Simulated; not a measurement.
# C2H7NSi: one molecule under many settings, part 2 of 2

Gaussian basis; the settings change from run to run. Earlier steps stand in the parts before.

### Step 9. r2SCAN0/x2c-TZVPPall

Set apart from the defaults: coordinates scaled by 0.96, D3(BJ) dispersion.

File in.yaml:

```yaml
crystal:
  periodic: [false, false, false]
  atoms:
    - {symbol: C, position_ang: [-0.809023, 0.046069, -0.672559]}
    - {symbol: C, position_ang: [0.090043, -1.033373, -0.170355]}
    - {symbol: Si, position_ang: [0.889359, 0.258014, 0.810046]}
    - {symbol: N, position_ang: [-0.376620, 1.090265, 0.165731]}
    - {symbol: H, position_ang: [-0.643443, 0.239784, -1.694334]}
    - {symbol: H, position_ang: [-1.829298, -0.179987, -0.548224]}
    - {symbol: H, position_ang: [0.657845, -1.498215, -0.914783]}
    - {symbol: H, position_ang: [-0.415316, -1.766783, 0.378325]}
    - {symbol: H, position_ang: [2.214121, 0.644135, 0.414412]}
    - {symbol: H, position_ang: [0.922403, 0.140321, 2.236850]}
    - {symbol: H, position_ang: [-0.637478, 2.005146, 0.014765]}
basis:
  gaussian: {orbitals: x2c-TZVPPall}
hamiltonian: {xc: {name: r2SCAN0}, dispersion: d3bj}
output: {forces: true}
```

Command:

```bash
> dft run in.yaml --threads 2 --pin off --events-out ev --progress --plain --max-ram 4352MiB
```

Output, cut to the lines that bear on the results:

```text
Warning: the engine holds no damping parameters fitted to this dispersion correction and functional, so the run takes those fitted to r2scan0 beside the three-body term, which d3bj leaves out (hamiltonian.dispersion, under Limitations)
Functional definition: r2SCAN0
  name "r2SCAN0"
  cite "Bursch, Neugebauer, Ehlert & Grimme, J. Chem. Phys. 156, 134105 (2022) doi:10.1063/5.0086040"
  cite "Furness, Kaplan, Ning, Perdew & Sun, J. Phys. Chem. Lett. 11, 8208 (2020) doi:10.1021/acs.jpclett.0c02405"
  cite "Furness, Kaplan, Ning, Perdew & Sun, J. Phys. Chem. Lett. 11, 9248 (2020) doi:10.1021/acs.jpclett.0c03077"
  parent r2scan
[...]
1230 factors; their error is unknown
[...]
mean field -11571.57138512 eV, -425.2474049102 hartree, gradient 2.5e-5 eV, S^2 0.000000; 0 other end points of the search recorded, 0 dependent functions left out
[...]
reference -11571.57139490 eV, -425.2474052698 hartree; 20, 20 occupied and 213, 213 virtual orbitals, 1230 factors
Total energy: -11571.64159772 eV, -425.2499851757 hartree
Relativity: scalar
Atom 0 at    -0.809023     0.046069    -0.672559 Å, force    -0.522180    -0.220216    -0.518771 eV/Å
Atom 1 at     0.090043    -1.033373    -0.170355 Å, force     0.407345    -0.859680     0.029342 eV/Å
Atom 2 at     0.889359     0.258014     0.810046 Å, force     1.176784    -0.205948     0.900785 eV/Å
Atom 3 at    -0.376620     1.090265     0.165731 Å, force    -0.364419     1.236959     0.678713 eV/Å
Atom 4 at    -0.643443     0.239784    -1.694334 Å, force     0.177423     0.256680    -1.476339 eV/Å
Atom 5 at    -1.829298    -0.179987    -0.548224 Å, force    -1.474242    -0.352796     0.096993 eV/Å
Atom 6 at     0.657845    -1.498215    -0.914783 Å, force     0.796755    -0.743316    -1.044321 eV/Å
Atom 7 at    -0.415316    -1.766783     0.378325 Å, force    -0.690629    -1.093224     0.763494 eV/Å
Atom 8 at     2.214121     0.644135     0.414412 Å, force     1.006520     0.286840    -0.285903 eV/Å
Atom 9 at     0.922403     0.140321     2.236850 Å, force     0.069238    -0.106542     1.088515 eV/Å
Atom 10 at    -0.637478     2.005146     0.014765 Å, force    -0.582593     1.801243    -0.232508 eV/Å
Dipole moment:    -0.106601     0.056129    -0.155709 e Å
```

It took 10 s on 2 threads of Arm Neoverse V1, shared host; peak memory 0.61 GiB.

Largest force 1.907 eV/Å, dipole 0.95 D.

### Step 10. HSE06/cc-pVTZ

Set apart from the defaults: multiplicity 3, D3(BJ) with three-body dispersion, the search for lower states set to off.

File in.yaml:

```yaml
crystal:
  periodic: [false, false, false]
  atoms:
    - {symbol: C, position_ang: [-0.842732, 0.047988, -0.700582]}
    - {symbol: C, position_ang: [0.093795, -1.076430, -0.177453]}
    - {symbol: Si, position_ang: [0.926415, 0.268765, 0.843798]}
    - {symbol: N, position_ang: [-0.392312, 1.135693, 0.172636]}
    - {symbol: H, position_ang: [-0.670253, 0.249775, -1.764931]}
    - {symbol: H, position_ang: [-1.905519, -0.187487, -0.571066]}
    - {symbol: H, position_ang: [0.685255, -1.560641, -0.952899]}
    - {symbol: H, position_ang: [-0.432621, -1.840399, 0.394088]}
    - {symbol: H, position_ang: [2.306376, 0.670974, 0.431679]}
    - {symbol: H, position_ang: [0.960837, 0.146168, 2.330052]}
    - {symbol: H, position_ang: [-0.664040, 2.088694, 0.015380]}
basis:
  gaussian: {orbitals: cc-pVTZ}
magnetization: {spin_polarized: true, initial_magnetization: 2}
hamiltonian: {xc: {name: HSE06}, dispersion: d3bjatm}
scf: {lower_state_search: off}
```

Launched as before.

Output, cut to the lines that bear on the results:

```text
Functional definition: HSE06
  name "HSE06"
  cite "Heyd, Scuseria & Ernzerhof, J. Chem. Phys. 118, 8207 (2003) doi:10.1063/1.1564060"
  cite "Krukau, Vydrov, Izmaylov & Scuseria, J. Chem. Phys. 125, 224106 (2006) doi:10.1063/1.2404663"
  cite "Heyd & Scuseria, J. Chem. Phys. 120, 7274 (2004) doi:10.1063/1.1668634"
  cite "Ernzerhof & Perdew, J. Chem. Phys. 109, 3313 (1998) doi:10.1063/1.476928"
  cite "Perdew, Burke & Ernzerhof, Phys. Rev. Lett. 77, 3865 (1996) doi:10.1103/PhysRevLett.77.3865"
  parent pbe
[...]
  # The whole range is PBE's own exchange, as in plane waves. The composition of these papers is wPBEh.
[...]
1228 factors; their error is unknown
115 factors; integrals over basis functions are off by at most 4.1e-7 eV
[...]
mean field -11543.99253743 eV, -424.2339009515 hartree, gradient 3.8e-6 eV, S^2 2.007811; 0 other end points of the search recorded, 0 dependent functions left out
reference -11543.99258053 eV, -424.2339025351 hartree; 21, 19 occupied and 201, 203 virtual orbitals, 1228 factors
Total energy: -11544.13587900 eV, -424.2391686569 hartree
Checks for a lower state left out: stability, starts, cluster_reference, orbital_swaps, neighbouring_geometries, increment
```

Wall time 6.5 s (2 threads of Arm Neoverse V1, shared host); peak memory 0.64 GiB.

⟨S²⟩ 2.008.

### Step 11. All runs side by side

```tsv
level	charge	multiplicity	geometry	functions	energy (eV)	time
rPW86-PBE/STO-3G	0	1	relaxed	31	-11429.767	2.5 s
SPW92/6-31G*	0	1	relaxed	78	-11490.211	2.8 s
PBE-QIDH/aug-cc-pVDZ	0	1	relaxed	159	-11560.614	16 s
RPBE/6-31++G**	0	3	relaxed	122	-11550.145	24 s
r2SCANh/def2-TZVPP	0	1	relaxed	233	-11554.228	9.5 s
HSE06/def2-SVP	0	3	shaken	95	-11534.255	25 s
B2PLYP/def2-TZVPD	0	1	shaken	217	-11542.752	23 s
r2SCAN0/x2c-TZVPPall	0	1	scaled	233	-11571.642	10 s
HSE06/cc-pVTZ	0	3	relaxed	222	-11544.136	6.5 s
```

### Step 12. Summary of results

This closing draws on all 2 parts.

| quantity | value |
| --- | --- |
| runs | 9 |
| quickest | rPW86-PBE/STO-3G, 2.5 s |
| slowest | HSE06/def2-SVP, 25 s |
| spread of total energies, same state and geometry | 130.8 eV |
| dipole, same state and geometry | 0.49 to 0.86 D |

What this shows: Run time spans a factor of 10, from rPW86-PBE/STO-3G to HSE06/def2-SVP. The jobs differ in tasks and options as well as level. Total energies at one charge and spin differ by 131 eV between levels, so only differences within one level mean anything. Some of these runs are scalar-relativistic and others not, which shifts the totals of all-electron atoms past neon by eV; core potentials, where a basis has them, take the core out of the total altogether. At the PBE0-D4/def2-TZVP geometry and in the same state, runs without warnings or point charges leave forces up to 1.96 eV/Å (rPW86-PBE/STO-3G), against 21.3 eV/Å where the atoms were moved. At that geometry and state the dipole changes by 75 % between the lowest and highest value.
